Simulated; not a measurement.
# KMgH3: a two-dimensional strain map

Aim: for KMgH3, strain the cell in the xy plane and along z independently.

Program: an electronic-structure code. Level of theory: DFT LDA, scalar-relativistic, plane waves, PAW. These are calculated values, not measurements.

**1. The system as given**

Symmetry: Pm-3m, No. 221, cubic system. The conventional cell has a = 4.025 Å, b = 4.025 Å, c = 4.025 Å, α = 90.00°, β = 90.00°, γ = 90.00°. K (site symmetry m-3m) is surrounded by 12 H at 2.85 Å. Around Mg (site symmetry m-3m) lie 6 H at 2.01 Å. Around H (site symmetry 4/mmm) lie 2 Mg at 2.01 Å and 4 K at 2.85 Å.

As a file:

```
K Mg H
1.0
     4.02500    0.00000    0.00000
     0.00000    4.02500    0.00000
     0.00000    0.00000    4.02500
K Mg H
1 1 3
Direct
  0.00000 0.00000 0.00000
  0.50000 0.50000 0.50000
  0.00000 0.50000 0.50000
  0.50000 0.00000 0.50000
  0.50000 0.50000 0.00000
```

The cell is taken as given, not relaxed at this level.

**2. The reference cell**

Reference values: F = -3446.2852 eV; pressure -2.94 GPa; largest force 0.000 eV/Å; gap on the mesh 2.06 eV. It was computed beforehand with the settings of the runs below.

**3. Setting up a two-dimensional strain map**

The cell is strained by p along both x and y and by q along z, with fractional coordinates fixed.

**4. At p = -0.080, q = -0.080**

File input.yaml:

```yaml
crystal:
  lattice:
    - [3.703, 0.0, 0.0]
    - [0.0, 3.703, 0.0]
    - [0.0, 0.0, 3.703]
  atoms:
    - { symbol: K, position: [0.0, 0.0, 0.0] }
    - { symbol: Mg, position: [0.5, 0.5, 0.5] }
    - { symbol: H, position: [0.0, 0.5, 0.5] }
    - { symbol: H, position: [0.5, 0.0, 0.5] }
    - { symbol: H, position: [0.5, 0.5, 0.0] }
basis:
  ecutwfc: 420
kpoints:
  mp_grid: { grid: [8, 8, 8] }
hamiltonian:
  xc: lda
scf:
  occupations: { method: gaussian, width: 0.05 }
output:
  forces: true
  stress: true
  eigenvalues: true
```

On the command line:

```bash
$ dft run input.yaml --threads 1 --pin off --max-ram 2560MiB --backend cpu --events-out ev --progress --plain --runs-dir out
```

Log (excerpt; [...] marks lines left out):

```text
Warning: RAYON_NUM_THREADS=1 ignored (pool sized by the plan → 1); use --threads N
[...]
Pseudopotentials: kind: paw
Pseudopotential: K, paw, valence charge 9, recommended cutoff 420 eV (normal), K.paw
Pseudopotential: Mg, paw, valence charge 10, recommended cutoff 420 eV (normal), Mg.paw
Pseudopotential: H, paw, valence charge 1, recommended cutoff 420 eV (normal), H.paw
Functional definition: SPW92
[...]
Crystal: 5 atoms, lattice volume = 50.776 Å³
Basis set: ecut = 420 eV, 1021 PW (Γ)
Bands: 16, of which v1, the nominal top of the filled ones, is band 11 counted from 1 (10 counted from 0)
Symmetry: 48 space group operations
Space group: Pm-3m (ITA 221), of the structure as read, at distance tolerance 3.7e-5 Å
[...]
E sigma→0 (E₀):  -3446.109977 eV
Fermi energy:    6.454894 eV
[...]
--- Forces (eV/Å), atoms counted from 1 ---
  atom   1  K     -0.00000000     0.00000000    -0.00000000
  atom   2  Mg     0.00000000    -0.00000000     0.00000000
  atom   3  H      0.00000000     0.00000000     0.00000000
  atom   4  H     -0.00000000    -0.00000000     0.00000000
  atom   5  H     -0.00000000    -0.00000000    -0.00000000
[...]
--- Stress (GPa, compression-positive) ---
        9.094973      -0.000000       0.000000
        0.000000       9.094973       0.000000
       -0.000000       0.000000       9.094973
  P = ⅓ Tr σ = 9.0950 GPa (90.950 kbar)
--- Band table (eV; the first three rows and the last of 35) ---
  k-point 0: bands = ["-68.0962", "-35.5270", "-35.5270", "-35.5270", "-23.5815", "-7.2045", "-7.2045", "-7.2045", "-1.5162", "4.2266", "4.2266", "11.4724", "11.4724", "11.4724", "13.4482"]
[...]
```

Run time: 1.5 s. Hardware: 1 thread of Arm Neoverse V2, shared host; peak memory 0.29 GiB.

**5. At p = -0.080, q = 0.000**

Changes to input.yaml since step 4:

```diff
@@ -4,3 +4,3 @@
     - [0.0, 3.703, 0.0]
-    - [0.0, 0.0, 3.703]
+    - [0.0, 0.0, 4.025]
   atoms:
```

On the command line:

```bash
$ dft run input.yaml --threads 1 --pin off --max-ram 2560MiB --backend cpu --events-out ev --progress --plain --runs-dir out
```

Log (excerpt; [...] marks lines left out):

```text
[...]
SCF converged after 6 iterations
Free energy (F): -3446.222013 eV
[...]
E sigma→0 (E₀):  -3446.222013 eV
Fermi energy:    5.618976 eV
[...]
--- Forces (eV/Å), atoms counted from 1 ---
  atom   1  K     -0.00000000     0.00000000     0.00000000
  atom   2  Mg     0.00000000    -0.00000000    -0.00000000
  atom   3  H      0.00000000     0.00000000     0.00000000
[...]
  atom   5  H     -0.00000000    -0.00000000    -0.00000000
[...]
--- Stress (GPa, compression-positive) ---
        6.385809       0.000000       0.000000
        0.000000       6.385809       0.000000
        0.000000       0.000000      -0.070121
  P = ⅓ Tr σ = 4.2338 GPa (42.338 kbar)
--- Band table (eV; the first three rows and the last of 75) ---
  k-point 0: bands = ["-68.9976", "-36.4392", "-36.4205", "-36.4205", "-24.3632", "-8.0698", "-7.9618", "-7.9618", "-1.9615", "3.3742", "3.8205", "9.5295", "10.8522", "10.8522", "11.9569"]
[...]
```

Run time: 2.8 s. Hardware: 1 thread of Arm Neoverse V2, shared host; peak memory 0.32 GiB.

**6. At p = -0.080, q = 0.080**

Changes to input.yaml since step 5:

```diff
@@ -4,3 +4,3 @@
     - [0.0, 3.703, 0.0]
-    - [0.0, 0.0, 4.025]
+    - [0.0, 0.0, 4.347]
   atoms:
```

On the command line:

```bash
$ dft run input.yaml --threads 1 --pin off --max-ram 2560MiB --backend cpu --events-out ev --progress --plain --runs-dir out
```

Log (excerpt; [...] marks lines left out):

```text
[...]
SCF converged after 6 iterations
Free energy (F): -3446.144759 eV
[...]
E sigma→0 (E₀):  -3446.144759 eV
Fermi energy:    4.945147 eV
[...]
--- Forces (eV/Å), atoms counted from 1 ---
  atom   1  K     -0.00000000     0.00000000     0.00000000
  atom   2  Mg     0.00000000    -0.00000000    -0.00000000
  atom   3  H      0.00000000     0.00000000     0.00000000
[...]
  atom   5  H     -0.00000000    -0.00000000    -0.00000000
[...]
--- Stress (GPa, compression-positive) ---
        4.588939       0.000000       0.000000
        0.000000       4.588939       0.000000
        0.000000       0.000000      -4.993793
  P = ⅓ Tr σ = 1.3947 GPa (13.947 kbar)
--- Band table (eV; the first three rows and the last of 75) ---
  k-point 0: bands = ["-69.7754", "-37.2303", "-37.1895", "-37.1895", "-25.0574", "-8.8014", "-8.6346", "-8.6346", "-2.3432", "2.6300", "3.4462", "7.9923", "10.3336", "10.3336", "10.7807"]
[...]
```

Run time: 3 s. Hardware: 1 thread of Arm Neoverse V2, shared host; peak memory 0.33 GiB.

**7. Point p = 0.000, q = -0.080**

Changes to input.yaml since step 6:

```diff
@@ -2,5 +2,5 @@
   lattice:
-    - [3.703, 0.0, 0.0]
-    - [0.0, 3.703, 0.0]
-    - [0.0, 0.0, 4.347]
+    - [4.025, 0.0, 0.0]
+    - [0.0, 4.025, 0.0]
+    - [0.0, 0.0, 3.703]
   atoms:
```

On the command line:

```bash
$ dft run input.yaml --threads 1 --pin off --max-ram 2560MiB --backend cpu --events-out ev --progress --plain --runs-dir out
```

Log (excerpt; [...] marks lines left out):

```text
Warning: RAYON_NUM_THREADS=1 ignored (pool sized by the plan → 1); use --threads N
[...]
[... 5 set-up lines as earlier in the session ...]
[...]
Crystal: 5 atoms, lattice volume = 59.991 Å³
[...]
  atom   5  H      0.00000000     0.00000000     0.00000000
[...]
--- Stress (GPa, compression-positive) ---
       -1.511788       0.000000       0.000000
        0.000000      -1.511788       0.000000
        0.000000       0.000000       3.759849
  P = ⅓ Tr σ = 0.2454 GPa (2.454 kbar)
--- Band table (eV; the first three rows and the last of 75) ---
  k-point 0: bands = ["-69.8631", "-37.2964", "-37.2964", "-37.2794", "-25.1019", "-8.7792", "-8.7792", "-8.6864", "-2.3371", "2.8369", "3.1804", "8.9581", "8.9581", "10.3185", "11.0994"]
[...]
```

It took 4.3 s on 1 thread of Arm Neoverse V2, shared host; peak memory 0.33 GiB.

**8. At p = 0.000, q = 0.080**

Changes to input.yaml since step 7:

```diff
@@ -4,3 +4,3 @@
     - [0.0, 4.025, 0.0]
-    - [0.0, 0.0, 3.703]
+    - [0.0, 0.0, 4.347]
   atoms:
```

On the command line:

```bash
$ dft run input.yaml --threads 1 --pin off --max-ram 2560MiB --backend cpu --events-out ev --progress --plain --runs-dir out
```

Log (excerpt; [...] marks lines left out):

```text
Warning: RAYON_NUM_THREADS=1 ignored (pool sized by the plan → 1); use --threads N
[...]
[... 5 set-up lines as earlier in the session ...]
[...]
Crystal: 5 atoms, lattice volume = 70.424 Å³
[...]
  atom   5  H      0.00000000    -0.00000000     0.00000000
[...]
--- Stress (GPa, compression-positive) ---
       -3.822144       0.000000       0.000000
        0.000000      -3.822144       0.000000
        0.000000       0.000000      -6.384930
  P = ⅓ Tr σ = -4.6764 GPa (-46.764 kbar)
--- Band table (eV; the first three rows and the last of 75) ---
  k-point 0: bands = ["-71.4108", "-38.8496", "-38.8285", "-38.8285", "-26.4156", "-10.1072", "-10.0568", "-10.0568", "-2.9234", "1.8487", "2.1549", "7.0161", "8.0497", "8.0497", "9.7040"]
[...]
```

Run time: 3.6 s. Hardware: 1 thread of Arm Neoverse V2, shared host; peak memory 0.34 GiB.

**9. Point p = 0.080, q = -0.080**

Changes to input.yaml since step 8:

```diff
@@ -2,5 +2,5 @@
   lattice:
-    - [4.025, 0.0, 0.0]
-    - [0.0, 4.025, 0.0]
-    - [0.0, 0.0, 4.347]
+    - [4.347, 0.0, 0.0]
+    - [0.0, 4.347, 0.0]
+    - [0.0, 0.0, 3.703]
   atoms:
```

On the command line:

```bash
$ dft run input.yaml --threads 1 --pin off --max-ram 2560MiB --backend cpu --events-out ev --progress --plain --runs-dir out
```

Log (excerpt; [...] marks lines left out):

```text
[...]
SCF converged after 6 iterations
Free energy (F): -3446.023063 eV
[...]
E sigma→0 (E₀):  -3446.023063 eV
Fermi energy:    3.485025 eV
[...]
--- Forces (eV/Å), atoms counted from 1 ---
  atom   1  K      0.00000000    -0.00000000     0.00000000
  atom   2  Mg     0.00000000    -0.00000000     0.00000000
  atom   3  H      0.00000000    -0.00000000     0.00000000
[...]
--- Stress (GPa, compression-positive) ---
       -6.120358       0.000000       0.000000
        0.000000      -6.120358       0.000000
        0.000000       0.000000       0.518664
  P = ⅓ Tr σ = -3.9074 GPa (-39.074 kbar)
--- Band table (eV; the first three rows and the last of 75) ---
  k-point 0: bands = ["-71.3373", "-38.7740", "-38.7740", "-38.7387", "-26.3919", "-10.0759", "-10.0759", "-9.9562", "-2.9413", "1.7701", "2.1910", "7.0293", "7.0293", "9.3085", "9.4681"]
[...]
```

It took 3.4 s on 1 thread of Arm Neoverse V2, shared host; peak memory 0.34 GiB.

**10. At p = 0.080, q = 0.000**

Changes to input.yaml since step 9:

```diff
@@ -4,3 +4,3 @@
     - [0.0, 4.347, 0.0]
-    - [0.0, 0.0, 3.703]
+    - [0.0, 0.0, 4.025]
   atoms:
@@ -23 +23,5 @@
   eigenvalues: true
+  write_density: true
+  write_potential: true
+  elf: true
+  volumetric_format: npy
```

On the command line:

```bash
$ dft run input.yaml --threads 1 --pin off --max-ram 2560MiB --backend cpu --events-out ev --progress --plain --runs-dir out
```

Log:

```text
[... 34 lines left out ...]
SCF 1 converged in 6 iterations: F = -3445.933603 eV  dr2 = 1.53e-8
  Residual-converged pass: ⟨swp⟩=1.0  Hψ=1500  notcnv=0  max |occ|·‖R‖ = 7.0e-9 eV (tolerance 1.0e-8 eV)  dr2=1.53e-8  dr2_onsite=1.67e-8  max |Δocc| = 2.3e-126
SCF converged after 6 iterations
Free energy (F): -3445.933603 eV
Harris-Foulkes:  -3445.933603 eV  (|F-HF|=1.67e-8)
Internal energy: -3445.933603 eV  (E = F + TS)
E sigma→0 (E₀):  -3445.933603 eV
Fermi energy:    2.772880 eV
--- Per-component energies (eV) ---
  E_band       = -500.455600
  E_kinetic    = 365.560399
  E_local      = -2361.585143  (includes V_loc(G=0)·N_el)
  E_nonlocal   = 114.930981
  E_hartree    = 837.503126
  E_xc         = -186.380912
  E_vxc        = -233.085675  (∫ρ·V_xc dr)
  E_paw        = -1015.329171  (= ΣΔE_a)
  E_vpaw       = -61.277251  (= ΣTr[D̂ρ^β])
  E_aug_tail   = -0.003230  (compensation charges beyond the density's cutoff)
  E_ewald      = -1201.037633
  E_core_change = 0.407979  (= ΣΔE_core)
  E_smearing   = -0.000000  (= −TS)
  E_closure    = -0.000000  (closes the sum)
  Σ components = -3445.933603   (vs F -3445.933603, Δ=0.00e0)
--- Forces (eV/Å), atoms counted from 1 ---
  atom   1  K     -0.00000000     0.00000000     0.00000000
  atom   2  Mg     0.00000000    -0.00000000     0.00000000
  atom   3  H      0.00000000    -0.00000000     0.00000000
  atom   4  H     -0.00000000    -0.00000000     0.00000000
  atom   5  H      0.00000000    -0.00000000     0.00000000
  max |Σ_I F_I| component: 7.10e-30 eV/Å
--- Stress (GPa, compression-positive) ---
       -6.783983       0.000000       0.000000
        0.000000      -6.783983       0.000000
        0.000000       0.000000      -4.655313
  P = ⅓ Tr σ = -6.0744 GPa (-60.744 kbar)
--- Band table (eV; the first three rows and the last of 75) ---
  k-point 0: bands = ["-72.1043", "-39.5345", "-39.5345", "-39.5145", "-27.0068", "-10.6787", "-10.6787", "-10.6379", "-3.1534", "1.4561", "1.6659", "6.6338", "6.6338", "7.6826", "9.0510", "9.8599"]
  k-point 1: bands = ["-72.1043", "-39.5345", "-39.5345", "-39.5147", "-27.0050", "-10.6756", "-10.6756", "-10.6699", "-3.0109", "1.4425", "1.5197", "6.6410", "6.6410", "7.4632", "9.2210", "9.4060"]
  k-point 2: bands = ["-72.1043", "-39.5345", "-39.5345", "-39.5152", "-27.0009", "-10.7457", "-10.6682", "-10.6682", "-2.6007", "0.8130", "1.6855", "6.6467", "6.6467", "7.4211", "8.5195", "9.6489"]
  k-point 74: bands = ["-72.1042", "-39.5349", "-39.5349", "-39.5159", "-26.9864", "-10.7960", "-10.7375", "-10.7375", "-0.1145", "0.1552", "0.1552", "3.5880", "6.8547", "6.8547", "7.0866", "10.8118"]
```

Wall time 5.5 s (1 thread of Arm Neoverse V2, shared host); peak memory 0.35 GiB.

Density in a lattice plane of the grid's cell (edges 4.35 and 4.03 Å, at 0.500 of the third edge), which holds Mg and H.

Ten even steps from ' ' (0.02 e/Å³) to '@' (29.36 e/Å³):
```
                                                
                                                
                                                
                                                
                                                
                                                
                      ..::..                    
                    ::++##++::                  
                  ..--##@@##--..                
                    ::++##++::                  
                      ..::..                    
                                                
                                                
                                                
                                                
                                                
                                                
                                                
```
Columns run along the first of these edges and rows up along the second, over one cell in 24 and 18 even steps from the bottom left corner. Atoms in the plane (fractional): Mg at (0.50, 0.50), H at (0.00, 0.50), H at (0.50, 0.00).

ELF in the same plane.

Values, 12 rows by 12 columns:
```
0.03 0.03 0.10 0.54 0.96 1.00 1.00 1.00 0.96 0.54 0.10 0.03
0.28 0.19 0.11 0.27 0.73 0.93 0.94 0.93 0.73 0.27 0.11 0.19
0.87 0.72 0.33 0.17 0.22 0.24 0.23 0.24 0.22 0.17 0.33 0.72
0.99 0.98 0.78 0.24 0.04 0.14 0.26 0.14 0.04 0.24 0.78 0.98
1.00 1.00 0.95 0.29 0.13 0.42 0.37 0.42 0.13 0.29 0.95 1.00
1.00 1.00 0.98 0.28 0.19 0.41 0.21 0.41 0.19 0.28 0.98 1.00
1.00 1.00 0.95 0.29 0.13 0.42 0.37 0.42 0.13 0.29 0.95 1.00
0.99 0.98 0.78 0.24 0.04 0.14 0.26 0.14 0.04 0.24 0.78 0.98
0.87 0.72 0.33 0.17 0.22 0.24 0.23 0.24 0.22 0.17 0.33 0.72
0.28 0.19 0.11 0.27 0.73 0.93 0.94 0.93 0.73 0.27 0.11 0.19
0.03 0.03 0.10 0.54 0.96 1.00 1.00 1.00 0.96 0.54 0.10 0.03
0.01 0.02 0.12 0.69 0.99 1.00 1.00 1.00 0.99 0.69 0.12 0.02
```
Columns run along the first of these edges and rows up along the second, over one cell in 12 and 12 even steps from the bottom left corner. Atoms in the plane (fractional): Mg at (0.50, 0.50), H at (0.00, 0.50), H at (0.50, 0.00).

Both are smooth fields of the valence electrons: close to the nuclei they are not physical.

Maxima of ELF outside the ion cores: 1.00 at H.

**11. Point p = 0.080, q = 0.080**

Changes to input.yaml since step 10:

```diff
@@ -4,3 +4,3 @@
     - [0.0, 4.347, 0.0]
-    - [0.0, 0.0, 4.025]
+    - [0.0, 0.0, 4.347]
   atoms:
@@ -23,5 +23 @@
   eigenvalues: true
-  write_density: true
-  write_potential: true
-  elf: true
-  volumetric_format: npy
```

On the command line:

```bash
$ dft run input.yaml --threads 1 --pin off --max-ram 2560MiB --backend cpu --events-out ev --progress --plain --runs-dir out
```

Log (excerpt; [...] marks lines left out):

```text
[...]
SCF converged after 6 iterations
Free energy (F): -3445.702947 eV
[...]
E sigma→0 (E₀):  -3445.702947 eV
Fermi energy:    2.206256 eV
[...]
--- Forces (eV/Å), atoms counted from 1 ---
  atom   1  K     -0.00000000     0.00000000    -0.00000000
  atom   2  Mg     0.00000000    -0.00000000    -0.00000000
  atom   3  H      0.00000000    -0.00000000     0.00000000
[...]
--- Stress (GPa, compression-positive) ---
       -7.156420       0.000000       0.000000
       -0.000000      -7.156420       0.000000
        0.000000       0.000000      -7.156420
  P = ⅓ Tr σ = -7.1564 GPa (-71.564 kbar)
--- Band table (eV; the first three rows and the last of 35) ---
  k-point 0: bands = ["-72.7698", "-40.1922", "-40.1922", "-40.1922", "-27.5663", "-11.2259", "-11.2259", "-11.2259", "-3.3417", "1.1701", "1.1701", "6.2970", "6.2970", "6.2970", "8.8170"]
[...]
```

Wall time 1.9 s (1 thread of Arm Neoverse V2, shared host); peak memory 0.31 GiB.

**12. At p = -0.080, q = -0.040**

Changes to input.yaml since step 11:

```diff
@@ -2,5 +2,5 @@
   lattice:
-    - [4.347, 0.0, 0.0]
-    - [0.0, 4.347, 0.0]
-    - [0.0, 0.0, 4.347]
+    - [3.703, 0.0, 0.0]
+    - [0.0, 3.703, 0.0]
+    - [0.0, 0.0, 3.864]
   atoms:
```

On the command line:

```bash
$ dft run input.yaml --threads 1 --pin off --max-ram 2560MiB --backend cpu --events-out ev --progress --plain --runs-dir out
```

Log (excerpt; [...] marks lines left out):

```text
[...]
SCF converged after 6 iterations
Free energy (F): -3446.197383 eV
[...]
E sigma→0 (E₀):  -3446.197383 eV
Fermi energy:    6.013325 eV
[...]
--- Forces (eV/Å), atoms counted from 1 ---
  atom   1  K     -0.00000000     0.00000000     0.00000000
  atom   2  Mg     0.00000000    -0.00000000    -0.00000000
  atom   3  H      0.00000000     0.00000000     0.00000000
[...]
--- Stress (GPa, compression-positive) ---
        7.596695       0.000000       0.000000
        0.000000       7.596695       0.000000
        0.000000       0.000000       3.843219
  P = ⅓ Tr σ = 6.3455 GPa (63.455 kbar)
--- Band table (eV; the first three rows and the last of 75) ---
  k-point 0: bands = ["-68.5635", "-35.9993", "-35.9906", "-35.9906", "-23.9835", "-7.6565", "-7.5941", "-7.5941", "-1.7479", "3.7851", "4.0191", "10.4415", "11.1482", "11.1482", "12.6578"]
[...]
```

It took 2.7 s on 1 thread of Arm Neoverse V2, shared host; peak memory 0.32 GiB.

**13. Point p = -0.080, q = 0.040**

Changes to input.yaml since step 12:

```diff
@@ -4,3 +4,3 @@
     - [0.0, 3.703, 0.0]
-    - [0.0, 0.0, 3.864]
+    - [0.0, 0.0, 4.186]
   atoms:
```

On the command line:

```bash
$ dft run input.yaml --threads 1 --pin off --max-ram 2560MiB --backend cpu --events-out ev --progress --plain --runs-dir out
```

Log (excerpt; [...] marks lines left out):

```text
Warning: RAYON_NUM_THREADS=1 ignored (pool sized by the plan → 1); use --threads N
[...]
[... 5 set-up lines as earlier in the session ...]
[...]
Crystal: 5 atoms, lattice volume = 57.399 Å³
[...]
  atom   5  H     -0.00000000    -0.00000000    -0.00000000
[...]
--- Stress (GPa, compression-positive) ---
        5.399562       0.000000       0.000000
        0.000000       5.399562       0.000000
        0.000000       0.000000      -2.938821
  P = ⅓ Tr σ = 2.6201 GPa (26.201 kbar)
--- Band table (eV; the first three rows and the last of 75) ---
  k-point 0: bands = ["-69.4007", "-36.8488", "-36.8192", "-36.8192", "-24.7209", "-8.4500", "-8.3083", "-8.3083", "-2.1594", "2.9902", "3.6295", "8.7179", "10.5816", "10.5816", "11.3344"]
[...]
```

It took 2.9 s on 1 thread of Arm Neoverse V2, shared host; peak memory 0.32 GiB.

**14. At p = -0.040, q = -0.080**

Changes to input.yaml since step 13:

```diff
@@ -2,5 +2,5 @@
   lattice:
-    - [3.703, 0.0, 0.0]
-    - [0.0, 3.703, 0.0]
-    - [0.0, 0.0, 4.186]
+    - [3.864, 0.0, 0.0]
+    - [0.0, 3.864, 0.0]
+    - [0.0, 0.0, 3.703]
   atoms:
```

On the command line:

```bash
$ dft run input.yaml --threads 1 --pin off --max-ram 2560MiB --backend cpu --events-out ev --progress --plain --runs-dir out
```

Log (excerpt; [...] marks lines left out):

```text
Warning: RAYON_NUM_THREADS=1 ignored (pool sized by the plan → 1); use --threads N
[...]
[... 5 set-up lines as earlier in the session ...]
[...]
Crystal: 5 atoms, lattice volume = 55.288 Å³
[...]
  atom   5  H      0.00000000     0.00000000     0.00000000
[...]
--- Stress (GPa, compression-positive) ---
        2.735247       0.000000       0.000000
        0.000000       2.735247       0.000000
        0.000000       0.000000       6.115448
  P = ⅓ Tr σ = 3.8620 GPa (38.620 kbar)
--- Band table (eV; the first three rows and the last of 75) ---
  k-point 0: bands = ["-69.0212", "-36.4531", "-36.4531", "-36.4449", "-24.3737", "-8.0327", "-8.0327", "-7.9747", "-1.9603", "3.4849", "3.6933", "10.1302", "10.1302", "10.8484", "12.1920"]
[...]
```

It took 2.8 s on 1 thread of Arm Neoverse V2, shared host; peak memory 0.32 GiB.

**15. p = -0.040, q = 0.000**

Changes to input.yaml since step 14:

```diff
@@ -4,3 +4,3 @@
     - [0.0, 3.864, 0.0]
-    - [0.0, 0.0, 3.703]
+    - [0.0, 0.0, 4.025]
   atoms:
```

On the command line:

```bash
$ dft run input.yaml --threads 1 --pin off --max-ram 2560MiB --backend cpu --events-out ev --progress --plain --runs-dir out
```

Log (excerpt; [...] marks lines left out):

```text
[...]
SCF converged after 6 iterations
Free energy (F): -3446.324788 eV
[...]
E sigma→0 (E₀):  -3446.324788 eV
Fermi energy:    4.754410 eV
[...]
--- Forces (eV/Å), atoms counted from 1 ---
  atom   1  K      0.00000000     0.00000000     0.00000000
  atom   2  Mg     0.00000000    -0.00000000     0.00000000
  atom   3  H      0.00000000     0.00000000     0.00000000
[...]
  atom   5  H      0.00000000    -0.00000000     0.00000000
[...]
--- Stress (GPa, compression-positive) ---
        0.754232       0.000000       0.000000
        0.000000       0.754232       0.000000
        0.000000       0.000000      -1.679773
  P = ⅓ Tr σ = -0.0571 GPa (-0.571 kbar)
--- Band table (eV; the first three rows and the last of 75) ---
  k-point 0: bands = ["-69.8849", "-37.3190", "-37.3093", "-37.3093", "-25.1093", "-8.7889", "-8.7466", "-8.7466", "-2.3348", "2.9123", "3.1049", "8.9544", "9.5784", "9.5784", "11.3574"]
[...]
```

Wall time 3 s (1 thread of Arm Neoverse V2, shared host); peak memory 0.33 GiB.

(Continued in part 2 of 2.)
